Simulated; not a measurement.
# Be₂H₂ (singlet): one geometry, many settings at angle Be2–Be1–H3 = 156.3°

What do other methods and options give for Be₂H₂ (singlet) at this geometry, and how long do they take?

Program: an electronic-structure code, Gaussian basis. Level of theory: the settings change from run to run. These are calculated values, not measurements.

22 further runs of the same task are left out: 12 for a known fault of the program, 4 that didn't finish, 6 set aside as unsound or not needed.

## 1. The geometry

The geometry derives from a PBE0/def2-TZVP stationary point (not a proven minimum). One angle is set to the value named; bond lengths are kept.

4 atoms, charge 0, spin multiplicity 1.

Atoms are counted from 1 here; the program's logs count them from 0.

Bond lengths: Be1–H3 1.348 Å, Be2–H4 1.348 Å.

## 2. CISD/def2-SVP

in.yaml

```yaml
crystal:
  periodic: [false, false, false]
  atoms:
    - {symbol: Be, position_ang: [-0.354535, 0.000000, 1.030295]}
    - {symbol: Be, position_ang: [0.077822, 0.000000, -1.030295]}
    - {symbol: H, position_ang: [-0.077822, 0.000000, 2.349095]}
    - {symbol: H, position_ang: [0.354535, 0.000000, -2.349095]}
basis:
  gaussian: {orbitals: def2-SVP}
correlation: {active_space: {ras: {orbitals: [3, 0, 23], electrons: 6, max_holes: 2, max_particles: 2}, fixed_orbitals: true}}
scf: {lower_state_search: off}
output: {forces: true}
```

Launch:

```bash
> dft run in.yaml --threads 1 --pin off --events-out ev --progress --plain --max-ram 2393MiB
```

What it wrote:

```text
Functional definition: HF
  name "HF"
  cite "Fock, Z. Phys. 61, 126 (1930) doi:10.1007/BF01340294"
  parent pbe
  exchange = exact_x
  correlation = 0
these checks for a lower state are left out or cut short: starts, cluster_reference, orbital_swaps, neighbouring_geometries, increment
358 factors; integrals over basis functions are off by at most 5.4e-4 eV
mean field evaluation 1: about -824.8484 eV, gradient 1.0e1 eV
mean field evaluation 2: about -824.9406 eV, gradient 1.1e1 eV
mean field evaluation 4: about -825.8045 eV, gradient 3.3e-1 eV
mean field evaluation 8: about -825.8036 eV, gradient 4.4e-5 eV
mean field -825.80359624 eV, -30.3477224120 hartree, gradient 1.0e-6 eV, S^2 0.000000; 0 other end points of the search recorded, 0 dependent functions left out
reference -825.80359624 eV, -30.3477224120 hartree; 5, 5 occupied and 23, 23 virtual orbitals, 358 factors
state -827.97243712 eV, -30.4274258444 hartree
the calculation of the forces begins
mean field evaluation 16: about -825.8036 eV, gradient 1.0e-6 eV
Total energy: -827.97243712 eV, -30.4274258444 hartree
Atom 0 at    -0.354535     0.000000     1.030295 Å, force     0.558252    -0.000000     0.264031 eV/Å
Atom 1 at     0.077822     0.000000    -1.030295 Å, force    -0.222398     0.000000    -0.388495 eV/Å
Atom 2 at    -0.077822     0.000000     2.349095 Å, force    -0.358405     0.000000     0.025182 eV/Å
Atom 3 at     0.354535     0.000000    -2.349095 Å, force     0.022551     0.000000     0.099281 eV/Å
Dipole moment:    -0.140930    -0.000000     0.012569 e Å
Checks for a lower state left out: starts, cluster_reference, orbital_swaps, neighbouring_geometries, increment
```

Run time: 0.39 s. Hardware: 1 thread of INTEL XEON PLATINUM 8581C at 2.10GHz, shared host.

From the report: 3,934 determinants.

## 3. MRCISD+Q(relaxed)(4,4)/def2-mTZVP

in.yaml

```yaml
crystal:
  periodic: [false, false, false]
  atoms:
    - {symbol: Be, position_ang: [-0.354535, 0.000000, 1.030295]}
    - {symbol: Be, position_ang: [0.077822, 0.000000, -1.030295]}
    - {symbol: H, position_ang: [-0.077822, 0.000000, 2.349095]}
    - {symbol: H, position_ang: [0.354535, 0.000000, -2.349095]}
basis:
  gaussian: {orbitals: def2-mTZVP}
correlation: {method: fic_mrcisd_q_relaxed, electrons: outside_noble_gas, active_space: {window: {electrons: 4, orbitals: 4}}}
```

Same command.

What it wrote:

```text
Functional definition: HF
  name "HF"
  cite "Fock, Z. Phys. 61, 126 (1930) doi:10.1007/BF01340294"
  parent pbe
  exchange = exact_x
  correlation = 0
366 factors; integrals over basis functions are off by at most 1.2e-4 eV
mean field evaluation 1: about -825.6430 eV, gradient 1.1e1 eV
mean field evaluation 2: about -825.6394 eV, gradient 1.1e1 eV
mean field evaluation 4: about -826.4920 eV, gradient 3.4e-1 eV
mean field evaluation 8: about -826.4922 eV, gradient 1.1e-4 eV
mean field -826.49220683 eV, -30.3730283845 hartree, gradient 1.7e-6 eV, S^2 0.000000; 0 other end points of the search recorded, 0 dependent functions left out
reference -826.49220683 eV, -30.3730283845 hartree; 5, 5 occupied and 23, 23 virtual orbitals, 366 factors
state -827.21914478 eV, -30.3997428615 hartree
contracted CI cycle   1: correlation 0.00000000 eV, 0.0000000000 hartree, residual 5.79e0 eV
contracted CI cycle   2: correlation -1.00641540 eV, -0.0369850838 hartree, residual 1.59e0 eV
contracted CI cycle   3: correlation -1.06133738 eV, -0.0390034293 hartree, residual 6.75e-1 eV
contracted CI cycle   4: correlation -1.06992258 eV, -0.0393189295 hartree, residual 2.78e-1 eV
contracted CI cycle   5: correlation -1.07152696 eV, -0.0393778896 hartree, residual 1.31e-1 eV
contracted CI cycle   6: correlation -1.07186987 eV, -0.0393904914 hartree, residual 5.14e-2 eV
contracted CI cycle   7: correlation -1.07191831 eV, -0.0393922712 hartree, residual 2.59e-2 eV
contracted CI cycle   8: correlation -1.07192823 eV, -0.0393926358 hartree, residual 1.20e-2 eV
contracted CI cycle   9: correlation -1.07193067 eV, -0.0393927254 hartree, residual 5.49e-3 eV
contracted CI cycle  10: correlation -1.07193121 eV, -0.0393927454 hartree, residual 2.40e-3 eV
contracted CI cycle  11: correlation -1.07193134 eV, -0.0393927501 hartree, residual 1.01e-3 eV
state -827.21914478 eV, -30.3997428615 hartree; corrected -828.34225023 eV, -30.4410162255 hartree
Total energy: -828.34225023 eV, -30.4410162255 hartree
```

Wall time 0.45 s (1 thread of INTEL XEON PLATINUM 8581C at 2.10GHz, shared host).

From the report: 36 determinants; active occupations 1.98, 1.98, 0.02, 0.02.

## 4. NEVPT4(SD)(6,3)/6-31G

Edit in.yaml of step 3 so:

```diff
@@ -8,3 +8,3 @@
 basis:
-  gaussian: {orbitals: def2-mTZVP}
-correlation: {method: fic_mrcisd_q_relaxed, electrons: outside_noble_gas, active_space: {window: {electrons: 4, orbitals: 4}}}
+  gaussian: {orbitals: 6-31G}
+correlation: {method: fic_nevpt4_sd, electrons: valence, active_space: {window: {electrons: 6, orbitals: 3}}}
```

The command is unchanged.

What it wrote:

```text
Functional definition: HF
  name "HF"
  cite "Fock, Z. Phys. 61, 126 (1930) doi:10.1007/BF01340294"
  parent pbe
  exchange = exact_x
  correlation = 0
314 factors; integrals over basis functions are off by at most 1.8e-4 eV
mean field evaluation 1: about -825.4774 eV, gradient 1.0e1 eV
mean field evaluation 2: about -825.4623 eV, gradient 1.0e1 eV
mean field evaluation 4: about -826.2993 eV, gradient 3.3e-1 eV
mean field evaluation 8: about -826.2983 eV, gradient 1.6e-4 eV
mean field -826.29832428 eV, -30.3659033321 hartree, gradient 1.8e-6 eV, S^2 0.000000; 0 other end points of the search recorded, 0 dependent functions left out
reference -826.29832428 eV, -30.3659033321 hartree; 5, 5 occupied and 17, 17 virtual orbitals, 314 factors
state -826.29832428 eV, -30.3659033321 hartree
state -826.29832428 eV, -30.3659033321 hartree; corrected -827.95588970 eV, -30.4268177377 hartree
Total energy: -827.95588970 eV, -30.4268177377 hartree
```

Run time: 0.21 s. Hardware: 1 thread of INTEL XEON PLATINUM 8581C at 2.10GHz, shared host.

From the report: 1 determinant; active occupations 2.00, 2.00, 2.00.

## 5. CCSD on UHF/STO-3G

Edit in.yaml of step 4 so:

```diff
@@ -8,3 +8,4 @@
 basis:
-  gaussian: {orbitals: 6-31G}
-correlation: {method: fic_nevpt4_sd, electrons: valence, active_space: {window: {electrons: 6, orbitals: 3}}}
+  gaussian: {orbitals: STO-3G}
+magnetization: {spin_polarized: true, initial_magnetization: 0}
+correlation: {method: ccsd, electrons: outside_noble_gas}
```

Launched as before.

What it wrote:

```text
Functional definition: HF
  name "HF"
  cite "Fock, Z. Phys. 61, 126 (1930) doi:10.1007/BF01340294"
  parent pbe
  exchange = exact_x
  correlation = 0
137 factors; integrals over basis functions are off by at most 2.7e-3 eV
mean field evaluation 1: about -814.2994 eV, gradient 9.0e0 eV
mean field evaluation 2: about -814.4839 eV, gradient 9.3e0 eV
mean field evaluation 4: about -815.6450 eV, gradient 1.8e-1 eV
mean field evaluation 8: about -815.6442 eV, gradient 2.2e-3 eV
mean field evaluation 16: about -815.6406 eV, gradient 5.5e-1 eV
mean field -815.64415320 eV, -29.9743697666 hartree, gradient 2.7e-6 eV, S^2 0.000000; 0 other end points of the search recorded, 0 dependent functions left out
2 core orbitals not correlated: weight in the atoms' cores, before any rotation towards them, 1.000 or more for the frozen orbitals, at most 0.000 for the correlated occupied ones
reference -815.64415320 eV, -29.9743697666 hartree; 3, 3 occupied and 7, 7 virtual orbitals, 137 factors
second order -1.01194947 eV of doubles, -0.00000000 eV of singles
cycle   1  -1.34324299 eV  change   -3.3e-1 eV  update   5.5e-2
cycle   2  -1.53775064 eV  change   -1.9e-1 eV  update   2.4e-2
cycle   3  -1.54443242 eV  change   -6.7e-3 eV  update   5.5e-3
cycle   4  -1.54554481 eV  change   -1.1e-3 eV  update   1.1e-3
cycle   5  -1.54547909 eV  change    6.6e-5 eV  update   3.9e-4
cycle   6  -1.54519302 eV  change    2.9e-4 eV  update   8.9e-5
cycle   7  -1.54529640 eV  change   -1.0e-4 eV  update   2.8e-5
cycle   8  -1.54529360 eV  change    2.8e-6 eV  update   1.0e-5
cycle   9  -1.54527779 eV  change    1.6e-5 eV  update   4.4e-6
cycle  10  -1.54528316 eV  change   -5.4e-6 eV  update   1.7e-6
Total energy: -817.18943636 eV, -30.0311578754 hartree
```

It took 0.12 s on 1 thread of INTEL XEON PLATINUM 8581C at 2.10GHz, shared host.

From the report: ⟨S²⟩ of the determinant 0.000 (pure singlet: 0.00); correlation -1.5453 eV; T1 0.008; largest double amplitude 0.07.

## 6. CCSD(T) on UHF/pcseg-2

Edit in.yaml of step 5 so:

```diff
@@ -8,4 +8,4 @@
 basis:
-  gaussian: {orbitals: STO-3G}
+  gaussian: {orbitals: pcseg-2}
 magnetization: {spin_polarized: true, initial_magnetization: 0}
-correlation: {method: ccsd, electrons: outside_noble_gas}
+correlation: {method: ccsd_t, electrons: valence}
```

Launched as before.

What it wrote:

```text
Functional definition: HF
  name "HF"
  cite "Fock, Z. Phys. 61, 126 (1930) doi:10.1007/BF01340294"
  parent pbe
  exchange = exact_x
  correlation = 0
452 factors; integrals over basis functions are off by at most 8.0e-4 eV
mean field evaluation 1: about -825.6742 eV, gradient 7.7e0 eV
mean field evaluation 2: about -825.7193 eV, gradient 7.9e0 eV
mean field evaluation 4: about -826.6309 eV, gradient 2.9e-1 eV
mean field evaluation 8: about -826.6315 eV, gradient 2.6e-3 eV
mean field evaluation 16: about -826.6282 eV, gradient 5.8e-1 eV
mean field evaluation 32: about -826.6051 eV, gradient 5.0e-1 eV
mean field evaluation 64: about -823.3800 eV, gradient 9.9e-4 eV
mean field -826.63153939 eV, -30.3781487615 hartree, gradient 2.8e-6 eV, S^2 0.000000; 6 other end points of the search recorded, 0 dependent functions left out
determinant -826.63153939 eV, -30.3781487615 hartree, with singles and doubles -829.84414090 eV, -30.4962096896 hartree
determinant -823.42407932 eV, -30.2602767780 hartree, with singles and doubles -826.46435262 eV, -30.3720047613 hartree
determinant -823.38001603 eV, -30.2586574820 hartree, with singles and doubles -826.50944229 eV, -30.3736617758 hartree
reference -826.63153939 eV, -30.3781487615 hartree; 5, 5 occupied and 53, 53 virtual orbitals, 452 factors
second order -2.41456894 eV of doubles, -0.00000000 eV of singles
cycle   1  -3.10334113 eV  change   -2.4e-1 eV  update   1.9e-2
cycle   2  -3.10461761 eV  change   -1.3e-3 eV  update   3.8e-3
cycle   3  -3.10601593 eV  change   -1.4e-3 eV  update   1.3e-3
cycle   4  -3.10656735 eV  change   -5.5e-4 eV  update   3.3e-4
cycle   5  -3.10666347 eV  change   -9.6e-5 eV  update   1.1e-4
cycle   6  -3.10667424 eV  change   -1.1e-5 eV  update   4.4e-5
cycle   7  -3.10668167 eV  change   -7.4e-6 eV  update   2.0e-5
cycle   8  -3.10668533 eV  change   -3.7e-6 eV  update   1.1e-5
perturbative correction -0.04134513 eV, -0.0015194055 hartree
Total energy: -829.77956985 eV, -30.4938367472 hartree
```

Wall time 1.4 s (1 thread of INTEL XEON PLATINUM 8581C at 2.10GHz, shared host).

From the report: ⟨S²⟩ of the determinant 0.000 (pure singlet: 0.00); correlation -3.1480 eV; T1 0.005; largest double amplitude 0.06.

[end of part 1 of 2]

Hardware used for the timed runs behind this: one thread of Intel Xeon Platinum 8581C. The machines were shared, and the program was a development build.
